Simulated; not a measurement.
# Ag, Ag31 defect cell: relaxing cell and atoms, single point and relaxing the atoms, part 2 of 2

The task, for Ag, Ag31 defect cell: 3 runs in a chain (relaxing cell and atoms, single point and relaxing the atoms).

DFT PBE, scalar-relativistic, plane waves, PAW.

## 3. Single point

It takes the final geometry of step 2: a supercell is built.

File input.yaml:

```yaml
crystal:
  lattice:
    - [8.2967817102, 0.0, 0.0]
    - [0.0, 8.2967817102, 0.0]
    - [0.0, 0.0, 8.2967817102]
  atoms:
    - { symbol: Ag, position: [0.5, 0.0, 0.0] }
    - { symbol: Ag, position: [0.75, 0.25, 0.0] }
    - { symbol: Ag, position: [0.75, 0.0, 0.25] }
    - { symbol: Ag, position: [0.0, 0.0, 0.0] }
    - { symbol: Ag, position: [0.25, 0.25, 0.0] }
    - { symbol: Ag, position: [0.5, 0.5, 0.0] }
    - { symbol: Ag, position: [0.75, 0.75, 0.0] }
    - { symbol: Ag, position: [0.25, 0.0, 0.25] }
    - { symbol: Ag, position: [0.5, 0.25, 0.25] }
    - { symbol: Ag, position: [0.75, 0.5, 0.25] }
    - { symbol: Ag, position: [0.5, 0.0, 0.5] }
    - { symbol: Ag, position: [0.75, 0.25, 0.5] }
    - { symbol: Ag, position: [0.75, 0.0, 0.75] }
    - { symbol: Ag, position: [0.0, 0.5, 0.0] }
    - { symbol: Ag, position: [0.25, 0.75, 0.0] }
    - { symbol: Ag, position: [0.0, 0.25, 0.25] }
    - { symbol: Ag, position: [0.25, 0.5, 0.25] }
    - { symbol: Ag, position: [0.5, 0.75, 0.25] }
    - { symbol: Ag, position: [0.0, 0.0, 0.5] }
    - { symbol: Ag, position: [0.25, 0.25, 0.5] }
    - { symbol: Ag, position: [0.5, 0.5, 0.5] }
    - { symbol: Ag, position: [0.75, 0.75, 0.5] }
    - { symbol: Ag, position: [0.25, 0.0, 0.75] }
    - { symbol: Ag, position: [0.5, 0.25, 0.75] }
    - { symbol: Ag, position: [0.75, 0.5, 0.75] }
    - { symbol: Ag, position: [0.0, 0.75, 0.25] }
    - { symbol: Ag, position: [0.0, 0.5, 0.5] }
    - { symbol: Ag, position: [0.25, 0.75, 0.5] }
    - { symbol: Ag, position: [0.0, 0.25, 0.75] }
    - { symbol: Ag, position: [0.25, 0.5, 0.75] }
    - { symbol: Ag, position: [0.5, 0.75, 0.75] }
    - { symbol: Ag, position: [0.0, 0.75, 0.75] }
scf:
  occupations: { method: gaussian, width: 0.1 }
output:
  forces: true
  stress: true
  eigenvalues: true
kpoints:
  mp_grid: { grid: [6, 6, 6] }
hamiltonian:
  xc: pbe
  pseudopotentials: { kind: paw, paw: { folder: soft_1 } }
```

Command:

```console
$ dft run input.yaml --threads 8 --pin off --max-ram 16384MiB --backend cpu --events-out ev --progress --plain --runs-dir out
```

Standard output, cut to the lines that bear on the results:

```text
Warning: RAYON_NUM_THREADS=8 ignored (pool sized by the plan → 8); use --threads N
[...]
Pseudopotentials: kind: paw
Pseudopotential: Ag, paw, valence charge 19, recommended cutoff 420 eV (normal), <dir>
Functional definition: PBE
[...]
Crystal: 32 atoms, lattice volume = 571.122 Å³
Basis set: ecut = 420 eV, 11075 PW (Γ), exchange–correlation on 120×120×120 points (8 copies of the dense FFT grid, shifted against one another)
Bands: 365, of which v1, the nominal top of the filled ones, is band 304 counted from 1 (303 counted from 0)
Symmetry: 1536 space group operations
Space group: Fm-3m (ITA 225), of the structure as read, at distance tolerance 8.3e-5 Å
k-points: 20 of 216
[...]
SCF iter   1: F=—  HF=-242907.099075 eV  |F-HF|=—  |Δ(HF+E_count)|=         —  Δρ=6.71e-2  dr2=2.81e1  ethr=3.10e-3  ⟨swp⟩=4.0  Hψ=21660  notcnv=0  defer=181
[...]
SCF iter   8: F=-242899.732678 eV  HF=-242899.732678 eV  |F-HF|=2.39e-8  |Δ(HF+E_count)|=   3.84e-7  Δρ=4.01e-6  dr2=7.64e-8  ethr=1.64e-11  ⟨swp⟩=8.2  Hψ=36183  notcnv=0
[...]
SCF converged after 8 iterations
Free energy (F): -242899.732678 eV
[...]
E sigma→0 (E₀):  -242899.718757 eV
Entropy (-TS):   -0.027841 eV (-0.870 meV/atom)
Fermi energy:    16.299028 eV
[...]
--- Forces (eV/Å), atoms counted from 1 ---
  atom   1  Ag    -0.00000000    -0.00000000    -0.00000000
  atom   2  Ag    -0.00000000     0.00000000     0.00000000
  atom   3  Ag    -0.00000000    -0.00000000     0.00000000
  atom   4  Ag    -0.00000000    -0.00000000    -0.00000000
  atom   5  Ag    -0.00000000    -0.00000000     0.00000000
  atom   6  Ag    -0.00000000     0.00000000     0.00000000
  atom   7  Ag    -0.00000000     0.00000000    -0.00000000
  atom   8  Ag    -0.00000000    -0.00000000     0.00000000
[...]
--- Stress (GPa, compression-positive) ---
       -0.019672       0.000000      -0.000000
       -0.000000      -0.019672      -0.000000
        0.000000      -0.000000      -0.019672
  P = ⅓ Tr σ = -0.0197 GPa (-0.197 kbar)
--- Band table (eV; the first three rows and the last of 20) ---
[...]
```

Wall time 35 s (8 threads of Intel Xeon Platinum 8259CL at 2.50GHz (Skylake/Cascade Lake), shared host); peak memory 7.6 GiB.

## 4. Relaxing the atoms: Ag31 defect cell

It takes the final geometry of step 2: a supercell is built; 1 atom is removed.

input.yaml, as its differences from that of step 3:

```diff
@@ -6,3 +6,2 @@
   atoms:
-    - { symbol: Ag, position: [0.5, 0.0, 0.0] }
     - { symbol: Ag, position: [0.75, 0.25, 0.0] }
@@ -42,3 +41,3 @@
   forces: true
-  stress: true
+  stress: false
   eigenvalues: true
@@ -49 +48,4 @@
   pseudopotentials: { kind: paw, paw: { folder: soft_1 } }
+relax:
+  f_tol: 0.01
+  max_steps: 25
```

Command:

```console
$ dft run input.yaml --threads 8 --pin off --max-ram 16384MiB --backend cpu --events-out ev --progress --plain --runs-dir out
```

Standard output, cut to the lines that bear on the results:

```text
Warning: RAYON_NUM_THREADS=8 ignored (pool sized by the plan → 8); use --threads N
[...]
[... 3 set-up lines as earlier in the session ...]
[...]
Crystal: 31 atoms, lattice volume = 571.122 Å³
Basis set: ecut = 420 eV, 11075 PW (Γ), exchange–correlation on 120×120×120 points (8 copies of the dense FFT grid, shifted against one another)
Bands: 354, of which v1, the nominal top of the filled ones, is band 295 counted from 1 (294 counted from 0)
[... 1 set-up line as earlier in the session ...]
Space group: Pm-3m (ITA 221), of the structure as read, at distance tolerance 8.3e-5 Å
k-points: 20 of 216
[...]
SCF iter   1: F=—  HF=-235315.161196 eV  |F-HF|=—  |Δ(HF+E_count)|=         —  Δρ=6.50e-2  dr2=2.64e1  ethr=3.10e-3  ⟨swp⟩=4.0  Hψ=21065  notcnv=0  defer=176
[...]
    - { symbol: Ag, position: [-4.721249350918284e-20, -8.093570315859933e-20, 0.5] }
    - { symbol: Ag, position: [0.25067642721686295, 0.2493235727831371, 0.5] }
    - { symbol: Ag, position: [0.5, 0.5, 0.5] }
    - { symbol: Ag, position: [0.7493235727831371, 0.750676427216863, 0.5] }
    - { symbol: Ag, position: [0.2529820161208626, -8.093570315859919e-20, 0.7529820161208627] }
    - { symbol: Ag, position: [0.5, 0.24701798387913745, 0.7529820161208627] }
    - { symbol: Ag, position: [0.7493235727831371, 0.5, 0.750676427216863] }
    - { symbol: Ag, position: [-4.721249350918273e-20, 0.750676427216863, 0.2493235727831371] }
    - { symbol: Ag, position: [-4.7212493509181383e-20, 0.5, 0.5] }
    - { symbol: Ag, position: [0.25067642721686295, 0.750676427216863, 0.5] }
    - { symbol: Ag, position: [-4.721249350918284e-20, 0.2493235727831371, 0.750676427216863] }
    - { symbol: Ag, position: [0.25067642721686295, 0.5, 0.750676427216863] }
    - { symbol: Ag, position: [0.5, 0.7529820161208627, 0.7529820161208627] }
    - { symbol: Ag, position: [-4.721249350918258e-20, 0.750676427216863, 0.750676427216863] }
```

Wall time 2.6 min (8 threads of Intel Xeon Platinum 8259CL at 2.50GHz (Skylake/Cascade Lake), shared host); peak memory 7.5 GiB.

The steps of the relaxation:

| step | energy from step 1 (eV/cell) | largest force component (eV/Å) |
| --- | --- | --- |
| 1 | 0.0000 | 0.1096 |
| 2 | -0.0238 | 0.0570 |
| 3 | -0.0339 | 0.0005 |
| 4 | -0.0339 | 0.0005 |

Step 1 is the start.

## 5. Results

This closing draws on all 2 parts.

```
step            system    k mesh  energy (eV)  gap on the mesh (eV)     time
   2                Ag  34×34×34    -7590.614                  0.00     15 s
   3                Ag     6×6×6  -242899.719                  0.00     35 s
   4  Ag31 defect cell     6×6×6  -235308.274                  0.00  2.6 min
```

Totals of different systems or levels have different zeros; only balanced differences at one level mean anything.

| quantity | value |
| --- | --- |
| relaxed cell, step 2 (conventional) | a = 4.148 Å, b = 4.148 Å, c = 4.148 Å, α = 90.00°, β = 90.00°, γ = 90.00° |

What this shows: Measured lattice constant a of Ag: 4.0857 Å (quoted in “Chemical Reactivity of Supported ZnO Clusters: Undercoordinated Zinc and Oxygen Atoms as Active Sites”, 2020, pmc:7756222). This calculation gives 4.148 Å (+1.5 %). 3 values of this kind are on record in papers (4.085 to 4.086 Å); this one was drawn at random among those near their median. That is the cell relaxed with PBE, without thermal expansion or zero-point motion.
